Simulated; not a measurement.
**C₂H₈F₂In₂: a spread of methods and bases**

How do the results and run time of C₂H₈F₂In₂ respond when the settings are drawn wide?

Program: an electronic-structure code, Gaussian basis. Level of theory: the settings change from run to run. These are calculated values, not measurements.

## 1. The geometry

The geometry comes from an earlier relaxation with PBE0-D4 in a triple-zeta def2 set; it is a stationary point, not always the lowest conformer. In takes a core potential in def2 sets; no spin-orbit term is included.

SMILES `[CH3][In@H-]1[F+][In@H-]([CH3])[F+]1`, 14 atoms, charge 0, spin multiplicity 1.

Atoms are counted from 1 here; the program's logs count them from 0.

Bond lengths: C1–In2 2.125 Å, C1–H7 1.090 Å, C1–H8 1.090 Å, C1–H9 1.091 Å, In2–F3 2.149 Å, In2–F6 2.149 Å, In2–H10 1.703 Å, F3–In4 2.150 Å, In4–C5 2.125 Å, In4–F6 2.149 Å, In4–H11 1.703 Å, C5–H12 1.090 Å, C5–H13 1.090 Å, C5–H14 1.091 Å. Angles: In2–C1–H7 111.3°, In2–C1–H8 108.2°, In2–C1–H9 110.1°, H7–C1–H8 109.2°, H7–C1–H9 108.9°, H8–C1–H9 109.1°, C1–In2–F3 104.0°, C1–In2–F6 103.6°, C1–In2–H10 144.6°, F3–In2–F6 76.4°, F3–In2–H10 103.8°, F6–In2–H10 103.9°, In2–F3–In4 103.6°, F3–In4–C5 103.6°, F3–In4–F6 76.4°, F3–In4–H11 103.8°, C5–In4–F6 104.1°, C5–In4–H11 144.7° and more.

## 2. PBE0-DH/def2-TZVPD

Options: high accuracy.

The input, in.yaml:

```yaml
crystal:
  periodic: [false, false, false]
  atoms:
    - {symbol: C, position_ang: [-1.557004, 1.244487, 2.358001]}
    - {symbol: In, position_ang: [0.145566, 1.287011, 1.087456]}
    - {symbol: F, position_ang: [-0.640506, 0.793159, -0.850865]}
    - {symbol: In, position_ang: [-0.142354, -1.284877, -1.083588]}
    - {symbol: C, position_ang: [1.553415, -1.251125, -2.363485]}
    - {symbol: F, position_ang: [0.652608, -0.788184, 0.850754]}
    - {symbol: H, position_ang: [-1.991260, 2.237874, 2.471562]}
    - {symbol: H, position_ang: [-2.296687, 0.577533, 1.914648]}
    - {symbol: H, position_ang: [-1.280982, 0.865907, 3.342755]}
    - {symbol: H, position_ang: [1.598573, 2.104551, 0.741390]}
    - {symbol: H, position_ang: [-1.597201, -2.094423, -0.726031]}
    - {symbol: H, position_ang: [1.729944, -2.218132, -2.833650]}
    - {symbol: H, position_ang: [2.424901, -0.973933, -1.769552]}
    - {symbol: H, position_ang: [1.400986, -0.499860, -3.139393]}
basis:
  gaussian: {orbitals: def2-TZVPD}
hamiltonian: {xc: {name: PBE0-DH}}
accuracy: high
output: {forces: true}
```

Run with:

```
$ dft run in.yaml --threads 4 --pin off --events-out ev --progress --plain --max-ram 11315MiB
```

The program printed (excerpt; [...] marks lines left out):

```text
Functional definition: PBE0-DH
  name "PBE0-DH"
  cite "Brémond & Adamo, J. Chem. Phys. 135, 024106 (2011) doi:10.1063/1.3604569"
  cite "Perdew, Burke & Ernzerhof, Phys. Rev. Lett. 77, 3865 (1996) doi:10.1103/PhysRevLett.77.3865"
[...]
6038 factors; integrals over basis functions are off by at most 1.8e-8 eV
[...]
mean field -17974.53428226 eV, -660.5519512960 hartree, gradient 6.2e-8 eV, S^2 0.000000; 0 other end points of the search recorded, 0 dependent functions left out
12 core orbitals not correlated: weight in the atoms' cores, before any rotation towards them, 1.000 or more for the frozen orbitals, at most 0.000 for the correlated occupied ones
reference -17974.53428633 eV, -660.5519514457 hartree; 28, 28 occupied and 298, 298 virtual orbitals, 6038 factors
second order -47.83080590 eV of doubles, -0.00000000 eV of singles
[...]
Total energy: -17980.51313707 eV, -660.7716701577 hartree
Atom 0 at    -1.557004     1.244487     2.358001 Å, force     0.033135     0.014629    -0.016563 eV/Å
Atom 1 at     0.145566     1.287011     1.087456 Å, force    -0.054218    -0.141557    -0.085110 eV/Å
Atom 2 at    -0.640506     0.793159    -0.850865 Å, force     0.083378    -0.101575     0.110505 eV/Å
Atom 3 at    -0.142354    -1.284877    -1.083588 Å, force     0.053904     0.141188     0.084121 eV/Å
Atom 4 at     1.553415    -1.251125    -2.363485 Å, force    -0.032609    -0.011966     0.016594 eV/Å
Atom 5 at     0.652608    -0.788184     0.850754 Å, force    -0.084748     0.100334    -0.109863 eV/Å
Atom 6 at    -1.991260     2.237874     2.471562 Å, force     0.034745    -0.096207    -0.003380 eV/Å
Atom 7 at    -2.296687     0.577533     1.914648 Å, force     0.068393     0.064811     0.045552 eV/Å
Atom 8 at    -1.280982     0.865907     3.342755 Å, force    -0.031427     0.038421    -0.088163 eV/Å
Atom 9 at     1.598573     2.104551     0.741390 Å, force    -0.073481    -0.027022     0.029135 eV/Å
Atom 10 at    -1.597201    -2.094423    -0.726031 Å, force     0.072634     0.027007    -0.028905 eV/Å
Atom 11 at     1.729944    -2.218132    -2.833650 Å, force    -0.008569     0.095003     0.039408 eV/Å
Atom 12 at     2.424901    -0.973933    -1.769552 Å, force    -0.079652    -0.028396    -0.062095 eV/Å
Atom 13 at     1.400986    -0.499860    -3.139393 Å, force     0.018514    -0.074669     0.068764 eV/Å
Dipole moment:    -0.000123     0.000479    -0.000047 e Å
```

It took 2.6 min on 4 threads of Arm Neoverse V2, shared host; peak memory 4.4 GiB.

Largest force 0.174 eV/Å, dipole 0.00 D.

## 3. B97M-V/STO-3G

Set apart from the defaults: charge +1, multiplicity 2, atoms shaken by 0.08 Å.

The input, in.yaml:

```yaml
crystal:
  periodic: [false, false, false]
  atoms:
    - {symbol: C, position_ang: [-1.460331, 1.220146, 2.362292]}
    - {symbol: In, position_ang: [0.021345, 1.275103, 1.216782]}
    - {symbol: F, position_ang: [-0.570060, 0.824531, -0.857434]}
    - {symbol: In, position_ang: [-0.166125, -1.315762, -0.936205]}
    - {symbol: C, position_ang: [1.520394, -1.253736, -2.334696]}
    - {symbol: F, position_ang: [0.571503, -0.721446, 0.888314]}
    - {symbol: H, position_ang: [-1.963309, 2.265248, 2.544796]}
    - {symbol: H, position_ang: [-2.265912, 0.447113, 1.869864]}
    - {symbol: H, position_ang: [-1.257665, 0.869512, 3.317380]}
    - {symbol: H, position_ang: [1.647556, 2.172869, 0.710117]}
    - {symbol: H, position_ang: [-1.579427, -2.034504, -0.661150]}
    - {symbol: H, position_ang: [1.703904, -2.103049, -2.731984]}
    - {symbol: H, position_ang: [2.295547, -1.025755, -1.699151]}
    - {symbol: H, position_ang: [1.431673, -0.572286, -3.115585]}
basis:
  gaussian: {orbitals: STO-3G}
total_charge: 1
magnetization: {spin_polarized: true, initial_magnetization: 1}
hamiltonian: {xc: {name: B97M-V}}
```

Same command.

The program printed (excerpt; [...] marks lines left out):

```text
Functional definition: B97M-V
  name "B97M-V"
  cite "Mardirossian & Head-Gordon, J. Chem. Phys. 142, 074111 (2015) doi:10.1063/1.4907719"
  cite "Becke, J. Chem. Phys. 107, 8554 (1997) doi:10.1063/1.475007"
  cite "Vydrov & Van Voorhis, J. Chem. Phys. 133, 244103 (2010) doi:10.1063/1.3521275"
  # Of w^i u^j: cxij and so on, Table III.
[...]
  gx(w, u) = cx00 + cx01*u + cx02*u^2 + (cx10 + cx11*u)*w
  gss(w, u) = css00 + css02*u^2 + css10*w + (css32*w^3 + css42*w^4)*u^2
  gos(w, u) = cos00 + cos01*u + cos03*u^3 + cos10*w + cos32*w^3*u^2
[...]
      + integral(e_c_pw_mod_opposite_spin*gos(b97_w_opposite, b97_u_opposite)) + vv10(b, c)
1138 factors; integrals over basis functions are off by at most 8.9e-5 eV
[...]
mean field -316901.08633355 eV, -11645.9001194868 hartree, gradient 3.3e-5 eV, S^2 0.752184; 4 other end points of the search recorded, 0 dependent functions left out
reference -316901.08638054 eV, -11645.9001212135 hartree; 68, 67 occupied and 14, 15 virtual orbitals, 1138 factors
Total energy: -316901.08638054 eV, -11645.9001212135 hartree
```

Run time: 13 s. Hardware: 4 threads of Arm Neoverse V2, shared host.

⟨S²⟩ 0.752.

## 4. revPBE/x2c-TZVPPall

This run has multiplicity 3, atoms shaken by 0.03 Å.

The input, in.yaml:

```yaml
crystal:
  periodic: [false, false, false]
  atoms:
    - {symbol: C, position_ang: [-1.628680, 1.231610, 2.308888]}
    - {symbol: In, position_ang: [0.117624, 1.283995, 1.092652]}
    - {symbol: F, position_ang: [-0.652321, 0.790318, -0.861883]}
    - {symbol: In, position_ang: [-0.178015, -1.331358, -1.109545]}
    - {symbol: C, position_ang: [1.556384, -1.253935, -2.361178]}
    - {symbol: F, position_ang: [0.656871, -0.805502, 0.848548]}
    - {symbol: H, position_ang: [-1.939443, 2.230949, 2.479040]}
    - {symbol: H, position_ang: [-2.305556, 0.534597, 1.917024]}
    - {symbol: H, position_ang: [-1.266889, 0.856848, 3.308906]}
    - {symbol: H, position_ang: [1.584891, 2.130618, 0.773802]}
    - {symbol: H, position_ang: [-1.625344, -2.070863, -0.729033]}
    - {symbol: H, position_ang: [1.696749, -2.201953, -2.839243]}
    - {symbol: H, position_ang: [2.428567, -0.976153, -1.714960]}
    - {symbol: H, position_ang: [1.439481, -0.506346, -3.115826]}
basis:
  gaussian: {orbitals: x2c-TZVPPall}
magnetization: {spin_polarized: true, initial_magnetization: 2}
hamiltonian: {xc: {name: revPBE}}
output: {forces: true}
```

The command is unchanged.

The program printed (excerpt; [...] marks lines left out):

```text
Functional definition: revPBE
  name "revPBE"
  cite "Zhang & Yang, Phys. Rev. Lett. 80, 890 (1998) doi:10.1103/PhysRevLett.80.890"
  cite "Perdew, Burke & Ernzerhof, Phys. Rev. Lett. 77, 3865 (1996) doi:10.1103/PhysRevLett.77.3865"
[...]
2250 factors; their error is unknown
[...]
mean field -327696.04283353 eV, -12042.6074537766 hartree, gradient 2.5e-6 eV, S^2 2.006207; 14 other end points of the search recorded, 0 dependent functions left out
[...]
reference -327696.04291662 eV, -12042.6074568300 hartree; 69, 67 occupied and 287, 289 virtual orbitals, 2250 factors
Total energy: -327696.04291662 eV, -12042.6074568300 hartree
Relativity: scalar
Atom 0 at    -1.628680     1.231610     2.308888 Å, force    -1.654262    -0.273062     4.174727 eV/Å
Atom 1 at     0.117624     1.283995     1.092652 Å, force     1.325735    -1.189842    -0.290850 eV/Å
[...]
Atom 4 at     1.556384    -1.253935    -2.361178 Å, force     0.646285     0.262791     1.050060 eV/Å
Atom 5 at     0.656871    -0.805502     0.848548 Å, force     0.100142    -0.544680    -0.013445 eV/Å
Atom 6 at    -1.939443     2.230949     2.479040 Å, force    -0.591872     1.358569    -0.334511 eV/Å
Atom 7 at    -2.305556     0.534597     1.917024 Å, force    -1.288995    -1.016256    -1.186074 eV/Å
Atom 8 at    -1.266889     0.856848     3.308906 Å, force     0.308200     0.118195    -0.917153 eV/Å
Atom 9 at     1.584891     2.130618     0.773802 Å, force     2.074514     1.631465    -0.840434 eV/Å
Atom 10 at    -1.625344    -2.070863    -0.729033 Å, force    -0.650791    -0.370118     0.034653 eV/Å
Atom 11 at     1.696749    -2.201953    -2.839243 Å, force     0.308530    -0.806538    -0.306062 eV/Å
Atom 12 at     2.428567    -0.976153    -1.714960 Å, force    -0.544345    -0.316057    -0.393151 eV/Å
Atom 13 at     1.439481    -0.506346    -3.115826 Å, force    -0.192262     0.755444    -0.666358 eV/Å
Dipole moment:    -0.253734    -0.085489    -0.190810 e Å
```

It took 1.7 min on 4 threads of Arm Neoverse V2, shared host; peak memory 2.1 GiB.

Largest force 4.499 eV/Å, dipole 1.58 D, ⟨S²⟩ 2.006.

## 5. B2PLYP/def2-SVPD

Options: multiplicity 3.

The input, in.yaml:

```yaml
crystal:
  periodic: [false, false, false]
  atoms:
    - {symbol: C, position_ang: [-1.557004, 1.244487, 2.358001]}
    - {symbol: In, position_ang: [0.145566, 1.287011, 1.087456]}
    - {symbol: F, position_ang: [-0.640506, 0.793159, -0.850865]}
    - {symbol: In, position_ang: [-0.142354, -1.284877, -1.083588]}
    - {symbol: C, position_ang: [1.553415, -1.251125, -2.363485]}
    - {symbol: F, position_ang: [0.652608, -0.788184, 0.850754]}
    - {symbol: H, position_ang: [-1.991260, 2.237874, 2.471562]}
    - {symbol: H, position_ang: [-2.296687, 0.577533, 1.914648]}
    - {symbol: H, position_ang: [-1.280982, 0.865907, 3.342755]}
    - {symbol: H, position_ang: [1.598573, 2.104551, 0.741390]}
    - {symbol: H, position_ang: [-1.597201, -2.094423, -0.726031]}
    - {symbol: H, position_ang: [1.729944, -2.218132, -2.833650]}
    - {symbol: H, position_ang: [2.424901, -0.973933, -1.769552]}
    - {symbol: H, position_ang: [1.400986, -0.499860, -3.139393]}
basis:
  gaussian: {orbitals: def2-SVPD}
magnetization: {spin_polarized: true, initial_magnetization: 2}
hamiltonian: {xc: {name: B2PLYP}}
```

The command is unchanged.

The program printed (excerpt; [...] marks lines left out):

```text
Functional definition: B2PLYP
  name "B2PLYP"
  cite "Grimme, J. Chem. Phys. 124, 034108 (2006) doi:10.1063/1.2148954"
  cite "Becke, Phys. Rev. A 38, 3098 (1988) doi:10.1103/PhysRevA.38.3098"
  cite "Lee, Yang & Parr, Phys. Rev. B 37, 785 (1988) doi:10.1103/PhysRevB.37.785"
[...]
2330 factors; integrals over basis functions are off by at most 1.2e-3 eV
[...]
mean field -17947.86454448 eV, -659.5718565102 hartree, gradient 2.5e-6 eV, S^2 2.014085; 8 other end points of the search recorded, 0 dependent functions left out
12 core orbitals not correlated: weight in the atoms' cores, before any rotation towards them, 1.000 or more for the frozen orbitals, at most 0.000 for the correlated occupied ones
reference -17947.86479158 eV, -659.5718655910 hartree; 29, 27 occupied and 173, 175 virtual orbitals, 2330 factors
second order -30.71712519 eV of doubles, -0.00000000 eV of singles
Total energy: -17956.15841539 eV, -659.8766506441 hartree
```

Run time: 42 s. Hardware: 4 threads of Arm Neoverse V2, shared host; peak memory 1.2 GiB.

⟨S²⟩ 2.014.

## 6. r2SCAN/def2-mTZVP

Options: multiplicity 3.

in.yaml, as its differences from that of step 5:

```diff
@@ -18,4 +18,4 @@
 basis:
-  gaussian: {orbitals: def2-SVPD}
+  gaussian: {orbitals: def2-mTZVP}
 magnetization: {spin_polarized: true, initial_magnetization: 2}
-hamiltonian: {xc: {name: B2PLYP}}
+hamiltonian: {xc: {name: r2SCAN}}
```

The command is unchanged.

The program printed (excerpt; [...] marks lines left out):

```text
Functional definition: r2SCAN
  name "r2SCAN"
  cite "Furness, Kaplan, Ning, Perdew & Sun, J. Phys. Chem. Lett. 11, 8208 (2020) doi:10.1021/acs.jpclett.0c02405"
  cite "Furness, Kaplan, Ning, Perdew & Sun, J. Phys. Chem. Lett. 11, 9248 (2020) doi:10.1021/acs.jpclett.0c03077"
  parent r2scan
[...]
1734 factors; their error is unknown
[...]
mean field -17986.44652641 eV, -660.9897181942 hartree, gradient 3.8e-6 eV, S^2 2.009151; 18 other end points of the search recorded, 0 dependent functions left out
reference -17986.44656685 eV, -660.9897196802 hartree; 41, 39 occupied and 131, 133 virtual orbitals, 1734 factors
Total energy: -17986.44656685 eV, -660.9897196802 hartree
```

Wall time 1.7 min (4 threads of Arm Neoverse V2, shared host).

⟨S²⟩ 2.009.

(Part 1 of 2 ends here.)
